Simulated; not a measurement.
# Ta2O5: a frozen normal mode, part 2 of 3

This session takes Ta2O5 and sets out to freeze in mode 1 at growing amplitude.

DFT PBEsol, scalar-relativistic, plane waves, PAW.

### Step 10. Variant: xc_grid 1

input.yaml

```yaml
crystal:
  lattice:
    - [3.8393802524, 0.0, -0.0273890958]
    - [0.0, 3.8598246035, 0.0]
    - [-1.8645332177, 0.0, 6.5173206286]
  atoms:
    - { symbol: Ta, position: [0.646365686, -0.051815826, 0.7921547345] }
    - { symbol: Ta, position: [0.353634314, 0.051815826, 0.2078452655] }
    - { symbol: O, position: [0.650545214, 0.4861365974, 0.7990690524] }
    - { symbol: O, position: [0.349454786, 0.5138634026, 0.2009309476] }
    - { symbol: O, position: [0.1855020193, -0.0018261251, 0.8702948231] }
    - { symbol: O, position: [0.8144979807, 0.0018261251, 0.1297051769] }
    - { symbol: O, position: [0.5, 0.0, 0.5] }
basis:
  ecutwfc: 420
  xc_grid: 1
kpoints:
  mp_grid: { grid: [8, 8, 4] }
hamiltonian:
  xc: pbesol
scf:
  occupations: { method: gaussian, width: 0.05 }
output:
  forces: true
  eigenvalues: true
  stress: true
```

The run is started by

```sh
> dft run input.yaml --threads 2 --pin off --max-ram 5120MiB --backend cpu --events-out ev --progress --plain --runs-dir out
```

What it wrote:

```text
Warning: RAYON_NUM_THREADS=2 ignored (pool sized by the plan → 2); use --threads N
[... 7 set-up lines as earlier in the session ...]
Crystal: 7 atoms, lattice volume = 96.385 Å³
Basis set: ecut = 420 eV, 1903 PW (Γ)
Bands: 35, of which v1, the nominal top of the filled ones, is band 28 counted from 1 (27 counted from 0)
[... 2 set-up lines as earlier in the session ...]
k-points: 132 of 256
[... 10 set-up lines as earlier in the session ...]
SCF iter   1: F=—  HF=-22424.517810 eV  |F-HF|=—  |Δ(HF+E_count)|=         —  Δρ=1.71e-2  dr2=2.40e-1  ethr=1.77e-3  ⟨swp⟩=6.0  Hψ=19287  notcnv=0  defer=4
preconditioner: auto → Resta (q_TF=auto, 2.492 Å⁻¹)  ε∞=5.4  [insulator: Δε(μ)=2.412 eV  Ē_g=11.459 eV  σ=0.050 eV  W_gap=1.00  n_scr=26 (ndim 8)  ℏωp=23.9 eV  f_vac=0.155  D(μ)=0.00/eV (n_scr^D=0)  ε∞_Penn≈5.4]
SCF iter   2: F=—  HF=-22424.465875 eV  |F-HF|=—  |Δ(HF+E_count)|=   5.19e-2  Δρ=4.56e-3  dr2=1.43e-2  ethr=4.29e-4  ⟨swp⟩=2.0  Hψ=8457  notcnv=0  defer=178
SCF iter   3: F=—  HF=-22424.463225 eV  |F-HF|=—  |Δ(HF+E_count)|=   2.65e-3  Δρ=1.40e-3  dr2=1.24e-3  ethr=2.56e-5  ⟨swp⟩=2.0  Hψ=7006  notcnv=0  defer=46
automatic band count: iteration 3 solves 34 bands in place of 35: the levels show a gap, and the empty bands left out lie too high to hold charge; the band table lists the bands solved (type scf.n_extra_bands for more)
SCF iter   4: F=—  HF=-22424.463511 eV  |F-HF|=—  |Δ(HF+E_count)|=   2.86e-4  Δρ=6.58e-4  dr2=3.54e-4  ethr=2.22e-6  ⟨swp⟩=2.1  Hψ=7889  notcnv=0  defer=46
SCF iter   5: F=—  HF=-22424.463461 eV  |F-HF|=—  |Δ(HF+E_count)|=   5.05e-5  Δρ=1.38e-4  dr2=1.53e-5  ethr=6.32e-7  ⟨swp⟩=2.0  Hψ=6994  notcnv=0  defer=46
SCF iter   6: F=—  HF=-22424.463468 eV  |F-HF|=—  |Δ(HF+E_count)|=   7.70e-6  Δρ=5.35e-5  dr2=3.08e-6  ethr=2.73e-8  ⟨swp⟩=2.0  Hψ=6784  notcnv=0  defer=46
SCF iter   7: F=—  HF=-22424.463469 eV  |F-HF|=—  |Δ(HF+E_count)|=   1.46e-7  Δρ=2.49e-5  dr2=7.03e-7  ethr=5.51e-9  ⟨swp⟩=2.0  Hψ=6358  notcnv=0  defer=46
SCF iter   8: F=—  HF=-22424.463469 eV  |F-HF|=—  |Δ(HF+E_count)|=   1.27e-7  Δρ=1.48e-5  dr2=2.06e-7  ethr=1.26e-9  ⟨swp⟩=2.0  Hψ=6817  notcnv=0  defer=46
SCF iter   9: F=-22424.463469 eV  HF=-22424.463469 eV  |F-HF|=8.75e-9  |Δ(HF+E_count)|=   3.01e-8  Δρ=2.69e-6  dr2=7.90e-9  ethr=1.79e-10  ⟨swp⟩=6.4  Hψ=16391  notcnv=0
SCF 1 converged in 9 iterations: F = -22424.463469 eV  dr2 = 7.90e-9
SCF converged after 9 iterations
Free energy (F): -22424.463469 eV
Harris-Foulkes:  -22424.463469 eV  (|F-HF|=8.75e-9)
Internal energy: -22424.463469 eV  (E = F + TS)
E sigma→0 (E₀):  -22424.463469 eV
Fermi energy:    8.232826 eV
--- Per-component energies (eV) ---
  E_band       = -547.381748
  E_kinetic    = 1600.238955
  E_local      = -4423.945844  (includes V_loc(G=0)·N_el)
  E_nonlocal   = 277.124735
  E_hartree    = 1639.976123
  E_xc         = -794.372421
  E_vxc        = -869.748175  (∫ρ·V_xc dr)
  E_paw        = -17308.687915  (= ΣΔE_a)
  E_vpaw       = -411.017340  (= ΣTr[D̂ρ^β])
  E_aug_tail   = 0.012610  (compensation charges beyond the density's cutoff)
  E_ewald      = -3415.413444
  E_core_change = 0.603732  (= ΣΔE_core)
  E_smearing   = -0.000000  (= −TS)
  E_closure    = -0.000000  (closes the sum)
  Σ components = -22424.463469   (vs F -22424.463469, Δ=0.00e0)
--- Forces (eV/Å), atoms counted from 1 ---
  atom   1  Ta     0.00054058     1.33218785     0.04501869
  atom   2  Ta    -0.00054058    -1.33218785    -0.04501869
  atom   3  O      0.00037207    -1.11588505     0.01185267
  atom   4  O     -0.00037207     1.11588505    -0.01185267
  atom   5  O     -0.00233912    -0.07688531     0.03886699
  atom   6  O      0.00233912     0.07688531    -0.03886699
  atom   7  O      0.00000000     0.00000000     0.00000000
  max |Σ_I F_I| component: 0.00e0 eV/Å
--- Stress (GPa, compression-positive) ---
       -1.664204       0.000046      -0.030500
        0.000046      12.150376       0.511502
       -0.030500       0.511502      -3.003599
  P = ⅓ Tr σ = 2.4942 GPa (24.942 kbar)
--- Band table (eV; the first three rows and the last of 132) ---
  k-point 0: bands = ["-60.4713", "-60.4632", "-27.2752", "-27.1028", "-27.0878", "-27.0707", "-27.0435", "-27.0319", "-11.2956", "-10.4726", "-9.9854", "-9.9449", "-9.7149", "2.0507", "2.0815", "2.1144", "3.8932", "4.0224", "4.5313", "4.7159", "4.9182", "5.0249", "5.3446", "5.4883", "5.8329", "5.8546", "5.9875", "6.3148", "9.8617", "9.9264", "10.3587", "11.7211", "11.7692", "12.2161"]
  k-point 1: bands = ["-60.4711", "-60.4634", "-27.2470", "-27.1044", "-27.0927", "-27.0733", "-27.0541", "-27.0418", "-11.2198", "-10.4751", "-10.0444", "-9.9770", "-9.7031", "1.4227", "2.0359", "2.9237", "3.9399", "4.2206", "4.4075", "4.5467", "4.8326", "5.1484", "5.4177", "5.5372", "5.7547", "5.7986", "5.9899", "6.2563", "9.6601", "10.1526", "10.2302", "11.6502", "11.8794", "12.7100"]
  k-point 2: bands = ["-60.4709", "-60.4635", "-27.2023", "-27.1236", "-27.1059", "-27.0718", "-27.0711", "-27.0402", "-11.1315", "-10.4780", "-10.1445", "-9.9748", "-9.6969", "1.1962", "1.9661", "3.4775", "3.9343", "4.2043", "4.4385", "4.5410", "4.6197", "5.2462", "5.5503", "5.5986", "5.6093", "5.7401", "5.9935", "6.1904", "9.5619", "10.1127", "10.2849", "11.5185", "12.0626", "12.8187"]
  k-point 131: bands = ["-60.4658", "-60.4654", "-27.2623", "-27.2405", "-27.1963", "-27.1946", "-27.1003", "-27.0546", "-10.1457", "-9.8252", "-9.5114", "-8.5170", "-8.5024", "1.2810", "1.3072", "1.3119", "1.4710", "1.8825", "2.1006", "2.1609", "3.1536", "3.5129", "3.6533", "4.3481", "5.1754", "6.3309", "6.7589", "6.9037", "10.3279", "12.0229", "12.8106", "13.4028", "13.6115", "13.9424"]
```

Run time: 4 s. Hardware: 2 threads of AMD EPYC 9R45 (Zen 5), shared host; peak memory 0.63 GiB.

| run | ending | energy change | pressure (GPa) | gap (eV) | force (eV/Å) | cycles | time |
| --- | --- | --- | --- | --- | --- | --- | --- |
| step 9 | converged | 0 | 2.5 | 2.66 | 1.34 | 9 | 3.8 s |
| variant | converged | -0.1 meV/atom | 2.5 | 2.66 | 1.33 | 9 | 4 s |

Changing the numerical grids leaves the energy as it was (-0.1 meV/atom).

### Step 11. x = 0.100 Å

input.yaml

```yaml
crystal:
  lattice:
    - [3.8393802524, 0.0, -0.0273890958]
    - [0.0, 3.8598246035, 0.0]
    - [-1.8645332177, 0.0, 6.5173206286]
  atoms:
    - { symbol: Ta, position: [0.646365686, 0.025907913, 0.7921547345] }
    - { symbol: Ta, position: [0.353634314, -0.025907913, 0.2078452655] }
    - { symbol: O, position: [0.650545214, 0.5069317013, 0.7990690524] }
    - { symbol: O, position: [0.349454786, 0.4930682987, 0.2009309476] }
    - { symbol: O, position: [0.1855020193, 0.0009130625, 0.8702948231] }
    - { symbol: O, position: [0.8144979807, -0.0009130625, 0.1297051769] }
    - { symbol: O, position: [0.5, 0.0, 0.5] }
basis:
  ecutwfc: 420
kpoints:
  mp_grid: { grid: [8, 8, 4] }
hamiltonian:
  xc: pbesol
scf:
  occupations: { method: gaussian, width: 0.05 }
output:
  forces: true
  stress: true
  eigenvalues: true
```

The run is started by

```sh
> dft run input.yaml --threads 2 --pin off --max-ram 5120MiB --backend cpu --events-out ev --progress --plain --runs-dir out
```

What it wrote, shortened:

```text
[...]
SCF converged after 9 iterations
Free energy (F): -22424.560267 eV
[...]
E sigma→0 (E₀):  -22424.560267 eV
Fermi energy:    8.140766 eV
[...]
--- Forces (eV/Å), atoms counted from 1 ---
  atom   1  Ta    -0.00005033    -0.15930567     0.01556667
  atom   2  Ta     0.00005033     0.15930567    -0.01556667
  atom   3  O     -0.00012455     0.15022875    -0.00012648
  atom   4  O      0.00012455    -0.15022875     0.00012648
  atom   5  O     -0.00135686     0.01133649     0.01127285
  atom   6  O      0.00135686    -0.01133649    -0.01127285
  atom   7  O      0.00000000     0.00000000     0.00000000
[...]
--- Stress (GPa, compression-positive) ---
       -0.436987      -0.004427      -0.017490
       -0.004427       3.020089      -0.325512
       -0.017490      -0.325512      -0.798829
  P = ⅓ Tr σ = 0.5948 GPa (5.948 kbar)
--- Band table (eV; the first three rows and the last of 132) ---
[...]
```

It took 4 s on 2 threads of AMD EPYC 9R45 (Zen 5), shared host; peak memory 0.64 GiB.

### Step 12. Variant: ecutwfc 22.0 Ry, chi_scale 0.0

input.yaml: that of step 11 with these lines changed.

```diff
@@ -14,3 +14,3 @@
 basis:
-  ecutwfc: 420
+  ecutwfc: "22.0 Ry"
 kpoints:
@@ -21,5 +21,6 @@
   occupations: { method: gaussian, width: 0.05 }
+  initial_density: { chi_scale: 0.0 }
 output:
   forces: true
+  eigenvalues: true
   stress: true
-  eigenvalues: true
```

The run is started by

```sh
> dft run input.yaml --threads 2 --pin off --max-ram 5120MiB --backend cpu --events-out ev --progress --plain --runs-dir out
```

What it wrote, shortened:

```text
Warning: basis.ecutwfc = 299.325248705868 eV is below the records' recommended 420 eV, and the density's cutoff is lower with it unless basis.ecutrho_ratio is high enough to keep the records' density cutoff: compare with a run at a higher cutoff
Warning: RAYON_NUM_THREADS=2 ignored (pool sized by the plan → 2); use --threads N
[...]
[... 4 set-up lines as earlier in the session ...]
[...]
  atom   1  Ta     0.00066611    -0.16838205     0.04592807
  atom   2  Ta    -0.00066611     0.16838205    -0.04592807
  atom   3  O      0.00018925     0.18122005    -0.02763689
  atom   4  O     -0.00018925    -0.18122005     0.02763689
  atom   5  O     -0.00238657     0.00680428     0.03412090
  atom   6  O      0.00238657    -0.00680428    -0.03412090
  atom   7  O      0.00000000     0.00000000     0.00000000
[...]
--- Stress (GPa, compression-positive) ---
       -1.028481      -0.004718      -0.012460
       -0.004718       2.496225      -0.343303
       -0.012460      -0.343304      -1.290219
  P = ⅓ Tr σ = 0.0592 GPa (0.592 kbar)
--- Band table (eV; the first three rows and the last of 132) ---
[...]
```

Run time: 2.9 s. Hardware: 2 threads of AMD EPYC 9R45 (Zen 5), shared host; peak memory 0.5 GiB.

| run | ending | energy change | pressure (GPa) | gap (eV) | force (eV/Å) | cycles | time |
| --- | --- | --- | --- | --- | --- | --- | --- |
| step 11 | converged | 0 | 0.6 | 2.31 | 0.16 | 9 | 4 s |
| variant | converged | +334.7 meV/atom | 0.1 | 2.28 | 0.18 | 11 | 2.9 s |

Changing the cutoff and start moves the energy by +334.7 meV/atom, and the pressure goes from 0.6 to 0.1 GPa, the gap on the mesh goes from 2.31 to 2.28 eV and the largest force goes from 0.16 to 0.18 eV/Å. The lower cutoff gives the higher energy: the smaller basis describes the state less well. The log warns that the cutoff is under what these potentials recommend, so the shift is basis error. These settings are too coarse to quote as the system's properties.

### Step 13. x = 0.350 Å

input.yaml

```yaml
crystal:
  lattice:
    - [3.8393802524, 0.0, -0.0273890958]
    - [0.0, 3.8598246035, 0.0]
    - [-1.8645332177, 0.0, 6.5173206286]
  atoms:
    - { symbol: Ta, position: [0.646365686, 0.0906776955, 0.7921547345] }
    - { symbol: Ta, position: [0.353634314, -0.0906776955, 0.2078452655] }
    - { symbol: O, position: [0.650545214, 0.5242609545, 0.7990690524] }
    - { symbol: O, position: [0.349454786, 0.4757390455, 0.2009309476] }
    - { symbol: O, position: [0.1855020193, 0.0031957188, 0.8702948231] }
    - { symbol: O, position: [0.8144979807, -0.0031957188, 0.1297051769] }
    - { symbol: O, position: [0.5, 0.0, 0.5] }
basis:
  ecutwfc: 420
kpoints:
  mp_grid: { grid: [8, 8, 4] }
hamiltonian:
  xc: pbesol
scf:
  occupations: { method: gaussian, width: 0.05 }
output:
  forces: true
  stress: true
  eigenvalues: true
```

The run is started by

```sh
> dft run input.yaml --threads 2 --pin off --max-ram 5120MiB --backend cpu --events-out ev --progress --plain --runs-dir out
```

What it wrote, shortened:

```text
[...]
SCF converged after 9 iterations
Free energy (F): -22423.663580 eV
[...]
E sigma→0 (E₀):  -22423.663580 eV
Fermi energy:    8.374197 eV
[...]
--- Forces (eV/Å), atoms counted from 1 ---
  atom   1  Ta    -0.00330343    -6.22819550     0.04546178
  atom   2  Ta     0.00330343     6.22819550    -0.04546178
  atom   3  O      0.00582529     5.14289818     0.09183480
  atom   4  O     -0.00582529    -5.14289818    -0.09183480
  atom   5  O     -0.00454600     0.31321773     0.06505090
  atom   6  O      0.00454600    -0.31321773    -0.06505090
  atom   7  O      0.00000000     0.00000000     0.00000000
[...]
--- Stress (GPa, compression-positive) ---
       -4.475075       0.033448      -0.057318
        0.033448      38.073483      -0.289911
       -0.057318      -0.289910      -7.799727
  P = ⅓ Tr σ = 8.5996 GPa (85.996 kbar)
--- Band table (eV; the first three rows and the last of 132) ---
[...]
```

Wall time 4 s (2 threads of AMD EPYC 9R45 (Zen 5), shared host); peak memory 0.64 GiB.

### Step 14. Changing settings: mp_grid.grid [5, 5, 3], hubbard.sites [{species: Ta, l: d, u_eff: 5.0}], hubbard.double_counting fll

input.yaml: that of step 13 with these lines changed.

```diff
@@ -16,5 +16,6 @@
 kpoints:
-  mp_grid: { grid: [8, 8, 4] }
+  mp_grid: { grid: [5, 5, 3] }
 hamiltonian:
   xc: pbesol
+  hubbard: { sites: [{ species: Ta, l: d, u_eff: 5.0 }], double_counting: fll }
 scf:
@@ -23,3 +24,3 @@
   forces: true
+  eigenvalues: true
   stress: true
-  eigenvalues: true
```

The run is started by

```sh
> dft run input.yaml --threads 2 --pin off --max-ram 5120MiB --backend cpu --events-out ev --progress --plain --runs-dir out
```

What it wrote:

```text
Warning: RAYON_NUM_THREADS=2 ignored (pool sized by the plan → 2); use --threads N
Ta: projections on atomic orbitals take those of the free atom [Kr 4d10 4f14] 5s2 5p6 5d3 6s2, of charge +0.00 (hamiltonian.pseudopotentials.projection_atoms); the dataset's partial waves leave at most 6.0e-5 of an orbital's norm unspanned inside its sphere
O: projections on atomic orbitals take those of the free atom [He] 2s2 2p4, of charge +0.00 (hamiltonian.pseudopotentials.projection_atoms); the dataset's partial waves leave at most 1.9e-8 of an orbital's norm unspanned inside its sphere
[... 7 set-up lines as earlier in the session ...]
Crystal: 7 atoms, lattice volume = 96.385 Å³
Basis set: ecut = 420 eV, 1903 PW (Γ), exchange–correlation on 54×54×96 points (8 copies of the dense FFT grid, shifted against one another)
Bands: 35, of which v1, the nominal top of the filled ones, is band 28 counted from 1 (27 counted from 0)
[... 2 set-up lines as earlier in the session ...]
k-points: 38 of 75
[... 7 set-up lines as earlier in the session ...]
Initial density: superposition of atomic densities (chi_scale 0.1, normalization cell, long waves of neutral atoms under a Hubbard term (reshape's long-wave potential 0.02 eV rms, cloud 2.36 Å wide))
[... 2 set-up lines as earlier in the session ...]
SCF iter   1: F=—  HF=-22414.890828 eV  |F-HF|=—  |Δ(HF+E_count)|=         —  Δρ=8.37e-2  dr2=5.87e0  ethr=3.10e-3  ⟨swp⟩=6.0  Hψ=5516  notcnv=0
preconditioner: auto → Resta (q_TF=auto, 2.492 Å⁻¹)  ε∞=4.6  [insulator: Δε(μ)=4.612 eV  Ē_g=12.644 eV  σ=0.050 eV  W_gap=1.00  n_scr=26 (ndim 8)  ℏωp=23.9 eV  f_vac=0.082  D(μ)=0.00/eV (n_scr^D=0)  ε∞_Penn≈4.6]
SCF iter   2: F=—  HF=-22413.681918 eV  |F-HF|=—  |Δ(HF+E_count)|=    1.21e0  Δρ=4.15e-2  dr2=9.85e-1  ethr=3.10e-3  ⟨swp⟩=2.0  Hψ=2585  notcnv=0  defer=62
SCF iter   3: F=—  HF=-22413.551699 eV  |F-HF|=—  |Δ(HF+E_count)|=   1.30e-1  Δρ=1.84e-2  dr2=2.92e-1  ethr=1.76e-3  ⟨swp⟩=2.6  Hψ=1883  notcnv=0  defer=62
SCF iter   4: F=—  HF=-22413.524751 eV  |F-HF|=—  |Δ(HF+E_count)|=   2.69e-2  Δρ=3.56e-3  dr2=1.77e-2  ethr=5.21e-4  ⟨swp⟩=2.2  Hψ=2193  notcnv=0  defer=62
SCF iter   5: F=—  HF=-22413.535247 eV  |F-HF|=—  |Δ(HF+E_count)|=   1.05e-2  Δρ=3.63e-3  dr2=1.12e-2  ethr=3.15e-5  ⟨swp⟩=2.0  Hψ=2518  notcnv=0  defer=72
SCF iter   6: F=—  HF=-22413.535355 eV  |F-HF|=—  |Δ(HF+E_count)|=   1.07e-4  Δρ=7.36e-4  dr2=7.96e-4  ethr=2.00e-5  ⟨swp⟩=2.0  Hψ=2067  notcnv=0  defer=72
SCF iter   7: F=—  HF=-22413.537284 eV  |F-HF|=—  |Δ(HF+E_count)|=   1.93e-3  Δρ=3.00e-4  dr2=8.07e-5  ethr=1.42e-6  ⟨swp⟩=2.0  Hψ=1942  notcnv=0  defer=72
SCF iter   8: F=—  HF=-22413.537445 eV  |F-HF|=—  |Δ(HF+E_count)|=   1.62e-4  Δρ=2.20e-4  dr2=4.08e-5  ethr=1.44e-7  ⟨swp⟩=2.0  Hψ=2008  notcnv=0  defer=71
SCF iter   9: F=—  HF=-22413.537471 eV  |F-HF|=—  |Δ(HF+E_count)|=   2.62e-5  Δρ=5.25e-5  dr2=2.90e-6  ethr=7.28e-8  ⟨swp⟩=2.0  Hψ=1857  notcnv=0  defer=71
SCF iter  10: F=—  HF=-22413.537480 eV  |F-HF|=—  |Δ(HF+E_count)|=   8.79e-6  Δρ=9.93e-6  dr2=1.29e-7  ethr=5.18e-9  ⟨swp⟩=2.1  Hψ=1991  notcnv=0  defer=71
SCF iter  11: F=-22413.537481 eV  HF=-22413.537481 eV  |F-HF|=5.96e-9  |Δ(HF+E_count)|=   5.11e-7  Δρ=1.69e-6  dr2=3.80e-9  ethr=1.79e-10  ⟨swp⟩=11.6  Hψ=6117  notcnv=0
SCF 1 converged in 11 iterations: F = -22413.537481 eV  dr2 = 3.80e-9
SCF converged after 11 iterations
Free energy (F): -22413.537481 eV
Harris-Foulkes:  -22413.537481 eV  (|F-HF|=5.96e-9)
Internal energy: -22413.537481 eV  (E = F + TS)
E sigma→0 (E₀):  -22413.537481 eV
Fermi energy:    8.976201 eV
--- Per-component energies (eV) ---
  E_band       = -538.908442
  E_kinetic    = 1605.544489
  E_local      = -4428.191365  (includes V_loc(G=0)·N_el)
  E_nonlocal   = 278.699461
  E_hartree    = 1641.448429
  E_xc         = -795.352310
  E_vxc        = -870.955478  (∫ρ·V_xc dr)
  E_hubbard    = 9.879254  (on-site DFT+U / exact-exchange correction)
  E_vhub       = 5.889213  (the Hubbard potential's part of the band-sum identity)
  E_paw        = -17310.224590  (= ΣΔE_a)
  E_vpaw       = -412.804304  (= ΣTr[D̂ρ^β])
  E_aug_tail   = 0.012579  (compensation charges beyond the density's cutoff)
  E_ewald      = -3415.957160
  E_core_change = 0.603732  (= ΣΔE_core)
  E_smearing   = -0.000000  (= −TS)
  E_closure    = 0.000000  (closes the sum)
  Σ components = -22413.537481   (vs F -22413.537481, Δ=0.00e0)
--- Forces (eV/Å), atoms counted from 1 ---
  atom   1  Ta    -0.00140499    -6.56548222     0.04148215
  atom   2  Ta     0.00140499     6.56548222    -0.04148215
  atom   3  O      0.00679528     5.56995624     0.14379692
  atom   4  O     -0.00679528    -5.56995624    -0.14379692
  atom   5  O     -0.00505266     0.27063591     0.17634095
  atom   6  O      0.00505266    -0.27063591    -0.17634095
  atom   7  O      0.00000000     0.00000000     0.00000000
  max |Σ_I F_I| component: 0.00e0 eV/Å
--- Stress (GPa, compression-positive) ---
       -0.688402       0.044073      -0.070305
        0.044073      40.176875      -0.128129
       -0.070305      -0.128129      -5.745622
  P = ⅓ Tr σ = 11.2476 GPa (112.476 kbar)
--- Band table (eV; the first three rows and the last of 38) ---
  k-point 0: bands = ["-60.7693", "-60.7592", "-27.6493", "-27.6483", "-27.4602", "-27.3317", "-27.2838", "-27.2694", "-10.9275", "-9.9662", "-9.5952", "-9.5447", "-9.0718", "2.5544", "2.5552", "2.7121", "4.4814", "4.6207", "4.7830", "4.9544", "5.0587", "5.1962", "5.1993", "5.4734", "5.5940", "5.6584", "6.0071", "6.3641", "11.0896", "11.6502", "11.7134", "12.2699", "12.8996", "13.3331", "13.9784"]
  k-point 1: bands = ["-60.7687", "-60.7613", "-27.6504", "-27.6494", "-27.4219", "-27.3338", "-27.3071", "-27.2819", "-10.8219", "-10.0243", "-9.6079", "-9.5849", "-9.0995", "2.0305", "2.6695", "3.4798", "4.4221", "4.6395", "4.6963", "4.8687", "4.9929", "5.1962", "5.2782", "5.3663", "5.4344", "5.8664", "6.0419", "6.3015", "11.0056", "11.5274", "11.8236", "12.7196", "13.1451", "13.4093", "13.5343"]
  k-point 2: bands = ["-60.7684", "-60.7601", "-27.6884", "-27.6848", "-27.4575", "-27.3297", "-27.2821", "-27.2679", "-10.7748", "-9.8047", "-9.3447", "-9.2771", "-9.0465", "2.4088", "2.6245", "2.6520", "3.3573", "3.7335", "4.2004", "4.2815", "4.9340", "4.9735", "5.0128", "5.1373", "5.7063", "5.8203", "5.9278", "6.2728", "11.5382", "12.2747", "12.3123", "12.8582", "13.2087", "13.6302", "14.0297"]
  k-point 37: bands = ["-60.7634", "-60.7621", "-27.6828", "-27.6817", "-27.4624", "-27.4324", "-27.3320", "-27.2838", "-9.9369", "-9.4184", "-9.3171", "-9.2515", "-8.9974", "1.5688", "2.4245", "2.7548", "3.2040", "3.5156", "3.7120", "3.8859", "4.2285", "4.5359", "4.8716", "4.9455", "5.5584", "6.0833", "6.2219", "6.3154", "11.4187", "12.2576", "12.5272", "12.8789", "13.2929", "13.6982", "14.5559"]
Occupation matrices written to <dir>
```

Run time: 2.4 s. Hardware: 2 threads of AMD EPYC 9R45 (Zen 5), shared host; peak memory 0.54 GiB.

| run | ending | energy change | pressure (GPa) | gap (eV) | force (eV/Å) | cycles | time |
| --- | --- | --- | --- | --- | --- | --- | --- |
| step 13 | converged | 0 | 8.6 | 3.25 | 6.23 | 9 | 4 s |
| variant | converged | +1.45 eV/atom (Hubbard term changed: no physical gain or loss) | 11.2 | 4.06 | 6.57 | 11 | 2.4 s |

Changing the k-point mesh, Hubbard U and double counting of the Hubbard term moves the energy by +1.45 eV/atom, and the pressure goes from 8.6 to 11.2 GPa, the gap on the mesh goes from 3.25 to 4.06 eV and the largest force goes from 6.23 to 6.57 eV/Å. The U term adds an energy of its own, so the shift says nothing about which run is better. A gap read on a mesh depends on which points the mesh holds, and a coarse mesh shifts the density too. Cost: 11 SCF cycles against 9, 2.4 s against 4 s.

(Continued in part 3 of 3.)
